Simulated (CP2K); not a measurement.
# InPt (R-3m) in CP2K: reference runs, part 3 of 3

CP2K 2026.2. Earlier steps stand in the parts before.

### 11 Single point, PBEsol (atoms moved at random, drawn with an rms of 0.05 Å)

File inpt_scf.inp:

```
&GLOBAL
  PROJECT inpt_scf
  RUN_TYPE ENERGY_FORCE
  PRINT_LEVEL LOW
&END GLOBAL
&FORCE_EVAL
  METHOD QS
  STRESS_TENSOR ANALYTICAL
  &DFT
    BASIS_SET_FILE_NAME BASIS_MOLOPT_UZH
    POTENTIAL_FILE_NAME POTENTIAL_UZH
    &MGRID
      CUTOFF 450
      REL_CUTOFF 60
      NGRIDS 4
    &END MGRID
    &QS
      METHOD GPW
      EPS_DEFAULT 1.0E-10
    &END QS
    &KPOINTS
      SCHEME MONKHORST-PACK 10 10 10
      GAMMA_CENTERED T
      SYMMETRY T
      SYMMETRY_BACKEND SPGLIB
    &END KPOINTS
    &SCF
      SCF_GUESS ATOMIC
      EPS_SCF 1.0E-6
      MAX_SCF 100
      ADDED_MOS 13
      CHOLESKY OFF
      EPS_EIGVAL 1.0E-7
      &DIAGONALIZATION ON
        ALGORITHM STANDARD
      &END DIAGONALIZATION
      &MIXING ON
        METHOD BROYDEN_MIXING
        ALPHA 0.4
        BETA 1.5
        NBUFFER 8
      &END MIXING
      &SMEAR ON
        METHOD FERMI_DIRAC
        ELECTRONIC_TEMPERATURE [K] 580.226
      &END SMEAR
    &END SCF
    &XC
      &XC_FUNCTIONAL
        &GGA_X_PBE_SOL
        &END GGA_X_PBE_SOL
        &GGA_C_PBE_SOL
        &END GGA_C_PBE_SOL
      &END XC_FUNCTIONAL
    &END XC
    &PRINT
      &KPOINTS ON
      &END KPOINTS
      &MULLIKEN ON
      &END MULLIKEN
      &MO ON
        ENERGIES T
        OCCUPATION_NUMBERS T
        &EACH
          QS_SCF 0
        &END EACH
        ADD_LAST NUMERIC
      &END MO
      &LOWDIN ON
      &END LOWDIN
      &HIRSHFELD ON
        SHAPE_FUNCTION DENSITY
      &END HIRSHFELD
      &E_DENSITY_CUBE ON
        STRIDE 1
      &END E_DENSITY_CUBE
      &V_HARTREE_CUBE ON
        STRIDE 1
      &END V_HARTREE_CUBE
      &ELF_CUBE ON
        STRIDE 1
      &END ELF_CUBE
    &END PRINT
  &END DFT
  &SUBSYS
    &CELL
      ABC 4.6985009246 4.6985009246 4.6985009246
      ALPHA_BETA_GAMMA 39.3637523701 39.3637523693 39.3637523706
      PERIODIC XYZ
    &END CELL
    &COORD
      Pt  -0.0362271072 0.0736278184 0.0204593593
      In  5.9706259595 2.2074713734 1.3579339913
    &END COORD
    &KIND Pt
      BASIS_SET TZVP-MOLOPT-PBE-GTH-q18
      POTENTIAL GTH-PBE-q18
    &END KIND
    &KIND In
      BASIS_SET TZVP-MOLOPT-PBE-GTH-q13
      POTENTIAL GTH-PBE-q13
    &END KIND
    &PRINT
      &ATOMIC_COORDINATES ON
      &END ATOMIC_COORDINATES
      &CELL ON
      &END CELL
    &END PRINT
  &END SUBSYS
  &PRINT
    &FORCES ON
    &END FORCES
    &STRESS_TENSOR ON
    &END STRESS_TENSOR
  &END PRINT
&END FORCE_EVAL
```

Potentials or basis: POTENTIAL_UZH Pt GTH-PBE-q18, In GTH-PBE-q13; TZVP-MOLOPT-PBE-GTH basis.

Launch:

```sh
OMP_NUM_THREADS=1 cp2k.psmp -i inpt_scf.inp -o inpt_scf.out
```

inpt_scf.out:

```text

 CP2K| version string:                                       CP2K version 2026.2
 CP2K| Input file name                                              inpt_scf.inp

 GLOBAL| Force Environment number                                              1
 GLOBAL| Basis set file name                                    BASIS_MOLOPT_UZH
 GLOBAL| Potential file name                                       POTENTIAL_UZH
 GLOBAL| MM Potential file name                                     MM_POTENTIAL
 GLOBAL| Coordinate file name                                      __STD_INPUT__
 GLOBAL| Method name                                                        CP2K
 GLOBAL| Project name                                                   inpt_scf
 GLOBAL| Run type                                                   ENERGY_FORCE
 GLOBAL| FFT library                                                       FFTW3
 GLOBAL| Diagonalization library                                       ScaLAPACK
 GLOBAL| Cholesky decomposition library                                ScaLAPACK
 GLOBAL| DGEMM library                                                      BLAS
 GLOBAL| Direct generalized diagonalization requested                          F
 GLOBAL| Matrix multiplication library                                 ScaLAPACK
 GLOBAL| Global print level                                                  LOW
 GLOBAL| Total number of message passing processes                             1
 GLOBAL| Number of threads for this process                                    1
 GLOBAL| CPU model name                                                  UNKNOWN

 CELL| Volume [angstrom^3]:                                            37.548943
 CELL| Vector a [angstrom]:       4.699     0.000     0.000   |a| =     4.698501
 CELL| Vector b [angstrom]:       3.633     2.980     0.000   |b| =     4.698501
 CELL| Vector c [angstrom]:       3.633     1.299     2.682   |c| =     4.698501
 CELL| Angle (b,c), alpha [degree]:                                    39.363752
 CELL| Angle (a,c), beta  [degree]:                                    39.363752
 CELL| Angle (a,b), gamma [degree]:                                    39.363752
 CELL| Numerically orthorhombic:                                              NO
 CELL| Periodicity                                                           XYZ

 CELL_REF| Volume [angstrom^3]:                                        37.548943
 CELL_REF| Vector a [angstrom     4.699     0.000     0.000   |a| =     4.698501
 CELL_REF| Vector b [angstrom     3.633     2.980     0.000   |b| =     4.698501
 CELL_REF| Vector c [angstrom     3.633     1.299     2.682   |c| =     4.698501
 CELL_REF| Angle (b,c), alpha [degree]:                                39.363752
 CELL_REF| Angle (a,c), beta  [degree]:                                39.363752
 CELL_REF| Angle (a,b), gamma [degree]:                                39.363752
 CELL_REF| Numerically orthorhombic:                                          NO
 CELL_REF| Periodicity                                                       XYZ

 GENERATE|  Preliminary Number of Bonds generated:                             0
 GENERATE|  Achieved consistency in connectivity generation.

 *******************************************************************************
 *******************************************************************************
 **            Copyright (C) by CP2K developers group (2000-2026)             **
 *******************************************************************************

 TOTAL NUMBERS AND MAXIMUM NUMBERS

  Total number of            - Atomic kinds:                                   2
                             - Atoms:                                          2
                             - Shell sets:                                     2
                             - Shells:                                        21
                             - Primitive Cartesian functions:                 12
                             - Cartesian basis functions:                     81
                             - Spherical basis functions:                     69

  Maximum angular momentum of- Orbital basis functions:                        3
                             - Local part of the GTH pseudopotential:          2
                             - Non-local part of the GTH pseudopotential:      5

[... 106 lines left out ...]
     8 Broy./Diag. 0.40E+00   15.3     0.00026863      -176.3341462852  1.42E-03
     9 Broy./Diag. 0.40E+00   15.2     0.00022011      -176.3345857330 -4.39E-04
    10 Broy./Diag. 0.40E+00   14.6     0.00002774      -176.3347202040 -1.34E-04
    11 Broy./Diag. 0.40E+00   15.0     0.00001853      -176.3347197393  4.65E-07
    12 Broy./Diag. 0.40E+00   15.2     0.00000196      -176.3347175582  2.18E-06
    13 Broy./Diag. 0.40E+00   15.2     0.00000205      -176.3347200646 -2.51E-06
    14 Broy./Diag. 0.40E+00   15.3     0.00000014      -176.3347224089 -2.34E-06

  *** SCF run converged in    14 steps ***

  Electronic density on regular grids:        -30.9999999988        0.0000000012
  Core density on regular grids:               30.9999999976       -0.0000000024
  Total charge density on r-space grids:       -0.0000000012
  Total charge density g-space grids:          -0.0000000012

  Overlap energy of the core charge distribution:               0.00000000005711
  Self energy of the core charge distribution:               -272.67258960533877
  Core Hamiltonian energy:                                     68.64611080954946
  Hartree energy:                                              46.66073250476597
  Exchange-correlation energy:                                -18.96872399587901
  Electronic entropic energy:                                  -0.00025212211656
  Fermi energy:                                                 0.41405636141530

  Total energy:                                              -176.33472240888577
  Total energy (extrapolated to T->0):                       -176.33459634782750

 MO| EIGENVALUES AND OCCUPATION NUMBERS FOR K POINT 1
 MO|
 MO|  Index      Eigenvalue [a.u.]        Eigenvalue [eV]             Occupation
 MO|      1              -3.180689             -86.550940               2.000000
 MO|      2              -1.521929             -41.413803               2.000000
 MO|      3              -1.512794             -41.165210               2.000000
 MO|      4              -1.512788             -41.165053               2.000000
 MO|      5              -0.125485              -3.414618               2.000000
 MO|      6              -0.123851              -3.370152               2.000000
[... 483 lines left out ...]
 MO|     28               1.258159              34.236251               0.000000
 MO|     29               1.292049              35.158451               0.000000
 MO| Sum:                                                              32.000000
 MO| E(Fermi):            0.414056 a.u.         11.267047 eV

 [... the levels of further k-points ...]

 The electron density is written in Cube    file format to the file:

 inpt_scf-ELECTRON_DENSITY-1_0.cube

 !-----------------------------------------------------------------------------!
                     Mulliken Population Analysis

 #  Atom  Element  Kind  Atomic population                           Net charge
       1     Pt       1         17.911260                              0.088740
       2     In       2         13.088740                             -0.088740
 # Total charge                             31.000000                 -0.000000

 !-----------------------------------------------------------------------------!

 !-----------------------------------------------------------------------------!
                           Hirshfeld Charges

  #Atom  Element  Kind  Ref Charge     Population                    Net charge
      1       Pt     1      18.000         18.035                        -0.035
      2       In     2      13.000         12.965                         0.035

  Total Charge                                                            0.000
 !-----------------------------------------------------------------------------!

 LOWDIN POPULATION ANALYSIS

 #  Atom  Element  Kind  Atomic population                           Net charge
       1     Pt       1         18.015367                             -0.015367
       2     In       2         12.984633                              0.015367
 # Total charge                             31.000000                 -0.000000

               ----- ELF is computed on the real space grid -----

 ELF is written in Cube    file format to the file:

 inpt_scf-ELF_S1-1_0.cube

 ENERGY| Total FORCE_EVAL ( QS ) energy [hartree]           -176.334722004887368

 FORCES| Atomic forces [hartree/bohr]
 FORCES|   Atom     x               y               z               |f|
 FORCES|      1  3.15042160E-03  4.32170988E-04  2.81954910E-04   3.19240138E-03
 FORCES|      2 -3.23518125E-03 -4.62399476E-04 -3.00657607E-04   3.28186014E-03
 FORCES| Sum    -8.47596501E-05 -3.02284876E-05 -1.87026974E-05
 FORCES| Total atomic force                                       9.19116458E-05

 STRESS| Analytical stress tensor [bar]
 STRESS|                        x                   y                   z
 STRESS|      x       -5.28188428565E+04   2.36581648016E+03   1.49002628037E+03
 STRESS|      y        2.36581648016E+03  -5.91424641104E+04   3.03440001360E+02
 STRESS|      z        1.49002628037E+03   3.03440001360E+02  -5.94370362619E+04
 STRESS| 1/3 Trace                                            -5.71327810763E+04
 STRESS| Determinant                                          -1.85200600611E+14

 STRESS| Eigenvectors and eigenvalues of the analytical stress tensor [bar]
 STRESS|                        1                   2                   3
 STRESS| Eigenvalues  -6.00356660644E+04  -5.96270357625E+04  -5.17356414019E+04
 STRESS|      x          -0.361252835710      0.001521247675      0.932466661333
 STRESS|      y           0.786878134728     -0.536055632631      0.305723992862
 STRESS|      z           0.500319087961      0.844181286532      0.192454580853
```

It took 4.4 min on 1 thread of Arm Neoverse V2, shared host; peak memory 0.64 GiB.

Results:

| Property | Result |
| --- | --- |
| Free energy | -4798.3118 eV |
| Pressure | -5.7 GPa |
| Largest force | 0.169 eV/Å |
| Band gap on the k mesh | none (metal or under the smearing width) |
| Mulliken charges | Pt +0.09; In -0.09 e |
| Hirshfeld charges | Pt -0.04; In +0.04 e |

Forces on the atoms (eV/Å):
```
Pt   0.162  0.022  0.014
In  -0.166 -0.024 -0.015
```

Levels at points of the mesh, in eV from the Fermi level:
```
           k point  band 12  band 13  band 14  band 15  band 16  band 17  band 18  band 19  band 20  band 21
(0.00, 0.00, 0.00)    -2.78    -2.78    -1.95    -1.95    -1.36     3.02    10.31    10.31    12.86    13.95
(0.00, 0.00, 0.50)    -4.22    -3.69    -2.80    -0.88     0.43     3.32     4.70     8.30     9.09    10.09
(0.00, 0.50, 0.00)    -4.22    -3.69    -2.80    -0.88     0.43     3.32     4.71     8.30     9.09    10.08
(0.00, 0.50, 0.50)    -3.36    -2.65    -2.21    -0.86    -0.58     0.89     3.49     5.14    10.02    11.48
(0.50, 0.00, 0.00)    -4.22    -3.69    -2.80    -0.88     0.43     3.32     4.70     8.31     9.07    10.08
(0.50, 0.00, 0.50)    -3.36    -2.64    -2.21    -0.86    -0.58     0.89     3.49     5.14    10.02    11.48
(0.50, 0.50, 0.00)    -3.36    -2.64    -2.21    -0.86    -0.58     0.89     3.49     5.14    10.02    11.48
(0.50, 0.50, 0.50)    -3.56    -2.95    -2.95    -2.12    -2.12    11.30    12.10    12.10    12.27    13.57
```

Caveat: Mulliken charges move with the basis; the potentials were made for another functional, which shifts forces and pressure; the basis of atomic orbitals isn't converged, which shifts pressures, moduli and gaps. Spin-orbit coupling is left out, which matters for the levels of Pt.

### 12 The runs side by side

| task | cell | gap on the mesh (eV) | pressure (GPa) |
| --- | --- | --- | --- |
| single point | as given | none | -5.8 |
| equation of state | as given | - | - |
| single point | atoms moved at random, drawn with an rms of 0.05 Å | none | -5.7 |

Alike in all rows: level PBEsol; potentials or basis POTENTIAL_UZH Pt GTH-PBE-q18, In GTH-PBE-q13; TZVP-MOLOPT-PBE-GTH basis; no spin polarisation; k mesh 10 × 10 × 10; smearing fermi-dirac 0.05 eV.

Caveats: the potentials were made for another functional, which shifts forces and pressure; the basis of atomic orbitals isn't converged, which shifts pressures, moduli and gaps.

Absolute energies hang on the potentials; compare differences alone.
